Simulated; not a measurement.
# MnNi3 (Pm-3m): from the listed cell to zero pressure, part 2 of 2

Aim: the volume at which the pressure of MnNi3 (Pm-3m) vanishes.

DFT PBE, scalar-relativistic, plane waves, PAW. Earlier steps stand in the parts before.

## 4. Next volume, run 3

input.yaml

```yaml
crystal:
  lattice:
    - [3.5656863898, 0.0, 0.0]
    - [0.0, 3.5656863898, 0.0]
    - [0.0, 0.0, 3.5656863898]
  atoms:
    - { symbol: Mn, position: [0.0, 0.0, 0.0], spin: 3.48 }
    - { symbol: Ni, position: [0.0, 0.5, 0.5], spin: 0.64 }
    - { symbol: Ni, position: [0.5, 0.0, 0.5], spin: 0.64 }
    - { symbol: Ni, position: [0.5, 0.5, 0.0], spin: 0.64 }
basis:
  ecutwfc: 420
  ecutrho_ratio: 4
kpoints:
  mp_grid: { grid: [12, 12, 12] }
hamiltonian:
  xc: pbe
scf:
  occupations: { method: gaussian, width: 0.05 }
output:
  forces: true
  stress: true
  eigenvalues: true
  populations: true
magnetization:
  spin_polarized: true
```

On the command line:

```bash
dft run input.yaml --threads 2 --pin off --max-ram 5120MiB --backend cpu --events-out ev --progress --plain --runs-dir out
```

What it wrote:

```text
Warning: RAYON_NUM_THREADS=2 ignored (pool sized by the plan → 2); use --threads N
Engine: dft, aarch64-unknown-linux-gnu
Pseudopotentials: kind: paw
Pseudopotential: Mn, paw, valence charge 15, recommended cutoff 420 eV (normal), Mn.paw
Pseudopotential: Ni, paw, valence charge 18, recommended cutoff 420 eV (normal), Ni.paw
Functional definition: PBE
  parameter kappa = 0.804
  parameter beta = 0.06672455060314922
  exchange = pbe_x(kappa = kappa, mu = beta*pi^2/3)
  correlation = pbe_c(beta = beta)
Crystal: 4 atoms, lattice volume = 45.335 Å³
Basis set: ecut = 420 eV, 895 PW (Γ), exchange–correlation on 48×48×48 points (8 copies of the dense FFT grid, shifted against one another)
Bands: 45, of which v1, the nominal top of the filled ones, is band 35 counted from 1 (34 counted from 0)
Symmetry: 48 space group operations
Space group: Pm-3m (ITA 221), of the structure as read, at distance tolerance 3.6e-5 Å
Magnetic group: BNS 221.92 (UNI 1594), of the structure as read, at distance tolerance 3.6e-5 Å
k-points: 84 of 1728
Non-local potential: Mn, projectors of the file, l = 0: 3, l = 1: 2, l = 2: 3, l = 3: 1
Non-local potential: Ni, projectors of the file, l = 0: 3, l = 1: 2, l = 2: 3, l = 3: 1
PAW form: soft (Blöchl's): semilocal exchange-correlation on the pseudo side does not see the compensation charge
PAW one-centre angular grid: Mn, 590 points (default); XC on 64 Gauss nodes
PAW one-centre angular grid: Ni, 590 points (default); XC on 64 Gauss nodes
Initial density: superposition of atomic densities (chi_scale 0.1, normalization cell)
Starting moments: Σ|m| = 5.4 μB on 4 of 4 sites
Initial wavefunctions: pseudopotential atomic-orbital guess
Functional: x = pbe(κ = 0.804, μ = 0.2195149727645171), c = pbe(β = 0.06672455060314922)
SCF iter   1: F=—  HF=-21416.223981 eV  |F-HF|=—  |Δ(HF+E_count)|=         —  Δρ=6.15e-2 (↑6.15e-2 ↓5.88e-2)  dr2=2.77e0  dr2_m=5.45e-1  M=4.553 μB ∫|m|=4.754 μB  β_m=0.30  ethr=3.10e-3  ⟨swp⟩=5.6  Hψ=24261  notcnv=0  defer=47
Mixer restart at iter 1: flushing history
preconditioner: auto → Kerker (q_TF=auto, 2.926 Å⁻¹)  [metal: Δε(μ)=0.009 eV  Ē_g=8.056 eV  σ=0.050 eV  W_gap=0.10  n_scr=18 (ndim 8)  ℏωp=33.5 eV  f_vac=0.000  D(μ)=5.71/eV (n_scr^D=80)]
spin=Collinear: Kerker preconditioning applied to the charge; magnetization (m = ρ↑ − ρ↓) channel mixes plain (no charge-response kernel on spin).
SCF iter   2: F=—  HF=-21415.423170 eV  |F-HF|=—  |Δ(HF+E_count)|=   8.01e-1  Δρ=2.08e-2 (↑2.08e-2 ↓2.06e-2)  dr2=3.05e-1  dr2_m=6.85e-2  M=4.731 μB ∫|m|=4.980 μB  β_m=0.32  ethr=3.10e-3  ⟨swp⟩=2.5  Hψ=12049  notcnv=0  defer=620
SCF iter   3: F=—  HF=-21416.520213 eV  |F-HF|=—  |Δ(HF+E_count)|=    1.10e0  Δρ=1.86e-2 (↑1.86e-2 ↓1.57e-2)  dr2=1.25e-1  dr2_m=5.83e-2  M=4.845 μB ∫|m|=5.139 μB  β_m=0.56  ethr=4.41e-4  ⟨swp⟩=2.7  Hψ=10913  notcnv=0  defer=621
SCF iter   4: F=—  HF=-21418.013580 eV  |F-HF|=—  |Δ(HF+E_count)|=    1.49e0  Δρ=2.16e-2 (↑1.90e-2 ↓2.16e-2)  dr2=4.10e-1  dr2_m=2.17e-2  M=4.821 μB ∫|m|=5.197 μB  β_m=0.59  ethr=1.81e-4  ⟨swp⟩=2.8  Hψ=13121  notcnv=0  defer=618
SCF iter   5: F=—  HF=-21418.398010 eV  |F-HF|=—  |Δ(HF+E_count)|=   3.84e-1  Δρ=1.21e-2 (↑1.21e-2 ↓9.37e-3)  dr2=1.16e-1  dr2_m=1.12e-2  M=4.881 μB ∫|m|=5.290 μB  β_m=0.73  ethr=1.81e-4  ⟨swp⟩=2.7  Hψ=12883  notcnv=0  defer=621
SCF iter   6: F=—  HF=-21418.428024 eV  |F-HF|=—  |Δ(HF+E_count)|=   3.00e-2  Δρ=1.48e-3 (↑1.48e-3 ↓1.11e-3)  dr2=2.12e-3  dr2_m=1.53e-4  M=4.861 μB ∫|m|=5.288 μB  β_m=0.86  ethr=1.69e-4  ⟨swp⟩=2.2  Hψ=11596  notcnv=0  defer=622
SCF iter   7: F=—  HF=-21418.430883 eV  |F-HF|=—  |Δ(HF+E_count)|=   2.86e-3  Δρ=1.26e-3 (↑1.24e-3 ↓1.26e-3)  dr2=1.12e-3  dr2_m=3.41e-4  M=4.875 μB ∫|m|=5.311 μB  β_m=0.93  ethr=3.07e-6  ⟨swp⟩=2.0  Hψ=10985  notcnv=0  defer=619
SCF iter   8: F=—  HF=-21418.430878 eV  |F-HF|=—  |Δ(HF+E_count)|=   5.18e-6  Δρ=3.74e-4 (↑3.74e-4 ↓3.23e-4)  dr2=1.20e-4  dr2_m=2.96e-5  M=4.871 μB ∫|m|=5.310 μB  β_m=0.96  ethr=1.63e-6  ⟨swp⟩=2.1  Hψ=9634  notcnv=0  defer=619
SCF iter   9: F=—  HF=-21418.430864 eV  |F-HF|=—  |Δ(HF+E_count)|=   1.37e-5  Δρ=2.21e-4 (↑2.21e-4 ↓2.12e-4)  dr2=3.97e-5  dr2_m=8.54e-6  M=4.865 μB ∫|m|=5.304 μB  β_m=0.98  ethr=1.74e-7  ⟨swp⟩=1.9  Hψ=9599  notcnv=0  defer=619
SCF iter  10: F=—  HF=-21418.430869 eV  |F-HF|=—  |Δ(HF+E_count)|=   4.51e-6  Δρ=1.29e-4 (↑1.29e-4 ↓1.18e-4)  dr2=1.50e-5  dr2_m=2.77e-6  M=4.865 μB ∫|m|=5.304 μB  β_m=0.99  ethr=5.75e-8  ⟨swp⟩=1.4  Hψ=7713  notcnv=0  defer=619
SCF iter  11: F=—  HF=-21418.430868 eV  |F-HF|=—  |Δ(HF+E_count)|=   8.38e-7  Δρ=3.14e-5 (↑3.14e-5 ↓1.20e-5)  dr2=4.81e-7  dr2_m=4.62e-8  M=4.866 μB ∫|m|=5.305 μB  β_m=0.89  ethr=2.18e-8  ⟨swp⟩=1.7  Hψ=9160  notcnv=0  defer=619
SCF iter  12: F=—  HF=-21418.430868 eV  |F-HF|=—  |Δ(HF+E_count)|=   6.55e-8  Δρ=2.17e-5 (↑1.24e-5 ↓2.17e-5)  dr2=3.27e-7  dr2_m=1.76e-8  M=4.866 μB ∫|m|=5.305 μB  β_m=0.76  ethr=6.97e-10  ⟨swp⟩=2.3  Hψ=11913  notcnv=0  defer=619
SCF iter  13: F=—  HF=-21418.430868 eV  |F-HF|=—  |Δ(HF+E_count)|=   1.46e-8  Δρ=8.78e-6 (↑4.30e-6 ↓8.78e-6)  dr2=4.74e-8  dr2_m=4.28e-9  M=4.866 μB ∫|m|=5.305 μB  β_m=0.88  ethr=4.74e-10  ⟨swp⟩=1.5  Hψ=8611  notcnv=0  defer=619
SCF iter  14: F=-21418.430868 eV  HF=-21418.430868 eV  |F-HF|=8.02e-9  |Δ(HF+E_count)|=  8.59e-10  Δρ=2.70e-6 (↑2.07e-6 ↓2.70e-6)  dr2=7.69e-9  dr2_m=5.69e-11  M=4.866 μB ∫|m|=5.305 μB  ethr=6.87e-11  ⟨swp⟩=7.2  Hψ=30116  notcnv=0
SCF 1 converged in 14 iterations: F = -21418.430868 eV  dr2 = 7.69e-9
SCF converged after 14 iterations
Magnetization: 4.8662 μB (36.9331 up, 32.0669 down)
Absolute magnetization: 5.3065 μB (∫|ρ↑−ρ↓|, with the PAW one-centre terms)
Spin contamination: 0.1604 ħ² per cell (⟨S²⟩ above its minimum at these occupations)
Per-site moments (μB) at R_I (Å): [(3.167465597773238, 1.040044923147516), (0.5791402870405293, 1.040044923147516), (0.5791402870405294, 1.040044923147516), (0.5791402870405296, 1.040044923147516)]
Free energy (F): -21418.430868 eV
Harris-Foulkes:  -21418.430868 eV  (|F-HF|=8.02e-9)
Internal energy: -21418.426139 eV  (E = F + TS)
E sigma→0 (E₀):  -21418.428503 eV
Entropy (-TS):   -0.004729 eV (-1.182 meV/atom)
Fermi energy:    17.757440 eV
--- Per-component energies (eV) ---
  E_band       = -1062.066688
  E_kinetic    = 1150.638348
  E_local      = -12207.529439  (includes V_loc(G=0)·N_el)
  E_nonlocal   = 2149.280976
  E_hartree    = 5096.986924
  E_xc         = -368.341145
  E_vxc        = -473.889028  (∫ρ·V_xc dr)
  E_paw        = -6189.707551  (= ΣΔE_a)
  E_vpaw       = -1874.551784  (= ΣTr[D̂ρ^β])
  E_aug_tail   = 0.001328  (compensation charges beyond the density's cutoff)
  E_ewald      = -11049.755580
  E_smearing   = -0.004729  (= −TS)
  E_closure    = -0.000000  (closes the sum)
  Σ components = -21418.430868   (vs F -21418.430868, Δ=0.00e0)
--- Forces (eV/Å), atoms counted from 1 ---
  atom   1  Mn    -0.00000000     0.00000000     0.00000000
  atom   2  Ni     0.00000000     0.00000000    -0.00000000
  atom   3  Ni     0.00000000    -0.00000000    -0.00000000
  atom   4  Ni    -0.00000000    -0.00000000     0.00000000
  max |Σ_I F_I| component: 6.94e-29 eV/Å
--- Stress (GPa, compression-positive) ---
       -0.007139      -0.000000       0.000000
       -0.000000      -0.007139       0.000000
        0.000000       0.000000      -0.007139
  P = ⅓ Tr σ = -0.0071 GPa (-0.071 kbar)
--- Band table (eV; the first three rows and the last of 168) ---
  k-point 0 ↑: bands = ["-85.7393", "-85.7115", "-85.7115", "-62.7468", "-46.1706", "-46.1706", "-46.1706", "-46.0949", "-46.0949", "-46.0949", "-46.0437", "-46.0437", "-46.0437", "-31.4878", "-31.4878", "-31.4878", "8.9806", "12.9167", "12.9167", "13.4739", "13.6488", "13.6488", "13.6488", "15.5038", "15.5038", "15.5038", "16.6411", "16.6411", "17.1384", "17.3054", "17.3054", "17.3054", "17.5346", "17.5346", "17.9006", "17.9006", "17.9006", "20.1969", "20.1969", "20.1969", "26.8966", "26.8966", "27.3937", "31.7230", "31.7230"]
  k-point 1 ↑: bands = ["-85.7389", "-85.7119", "-85.7115", "-62.7468", "-46.1694", "-46.1694", "-46.1686", "-46.0952", "-46.0952", "-46.0950", "-46.0459", "-46.0446", "-46.0446", "-31.4884", "-31.4878", "-31.4878", "9.0701", "12.9444", "12.9637", "13.5060", "13.6777", "13.6808", "13.6808", "15.4693", "15.5303", "15.5303", "16.6092", "16.6533", "17.1088", "17.1723", "17.1723", "17.3054", "17.4927", "17.5078", "17.7475", "17.7475", "17.9003", "19.7489", "20.5063", "20.5063", "26.9164", "27.1374", "27.7623", "31.4301", "31.4867"]
  k-point 2 ↑: bands = ["-85.7377", "-85.7132", "-85.7115", "-62.7468", "-46.1658", "-46.1658", "-46.1625", "-46.0962", "-46.0962", "-46.0952", "-46.0523", "-46.0471", "-46.0471", "-31.4900", "-31.4879", "-31.4879", "9.3357", "13.0050", "13.0984", "13.6024", "13.7630", "13.7771", "13.7771", "15.3689", "15.6090", "15.6090", "16.5169", "16.6893", "16.7799", "16.7799", "17.0171", "17.3056", "17.3698", "17.4363", "17.4905", "17.4905", "17.8994", "18.7429", "21.2323", "21.2323", "26.9792", "27.2512", "29.1493", "30.5650", "30.5650"]
  k-point 83 ↓: bands = ["-84.9520", "-84.9520", "-84.9520", "-59.2109", "-45.4336", "-45.4320", "-45.4320", "-45.4320", "-45.3195", "-45.3195", "-45.3195", "-45.2672", "-45.2672", "-28.0315", "-28.0315", "-28.0315", "13.6128", "13.6128", "13.6128", "13.7875", "16.1000", "16.1000", "16.1000", "16.3202", "16.3202", "16.3202", "16.6071", "16.6071", "17.3601", "17.6614", "17.6614", "17.6614", "17.9951", "17.9951", "17.9951", "19.3753", "19.3753", "19.3753", "20.1062", "20.1062", "24.5686", "24.5686", "24.5686", "25.2302", "38.7670"]
--- Löwdin populations: 4 sites ---
  site symbol       q [e]    m [muB]
     0     Mn     14.7513     3.3820
     1     Ni     17.7910     0.5430
     2     Ni     17.7910     0.5430
     3     Ni     17.7910     0.5430
  spilling = 0.012691 (of n_electrons = 69.000000)
```

Wall time 21 s (2 threads of Arm Neoverse V1, shared host); peak memory 0.6 GiB.

Result: volume 11.334 Å³/atom, pressure -0.01 GPa, no gap, moments in the atoms' spheres Mn 3.17; Ni 0.58 μB.

## 5. The runs together

| run | functional | volume (Å³/atom) | pressure (GPa) | energy from the first of its functional (meV/atom) | k mesh |
| --- | --- | --- | --- | --- | --- |
| 1 | PBE | 11.596 | -3.71 | 0.0 | 12×12×12 |
| 2 | PBE | 11.309 | 0.37 | -3.1 | 12×12×12 |
| 3 | PBE | 11.334 | -0.01 | -3.1 | 12×12×12 |

## 6. Results

This closing draws on all 2 parts. Changes of volume or cell count from the first structure of part 1.

```
              quantity                                                                      value
                volume                                                             11.334 Å³/atom
              pressure                                                                  -0.01 GPa
     conventional cell  a = 3.566 Å, b = 3.566 Å, c = 3.566 Å, α = 90.00°, β = 90.00°, γ = 90.00°
       gap on the mesh                                                               none (metal)
moments in the spheres                                                        Mn 3.17; Ni 0.58 μB
```

In words: The volume went from 11.60 to 11.33 Å³/atom (-2.3 %), where 0.01 GPa is left. Only the order of the starting moments is followed; others weren't tried in this session.
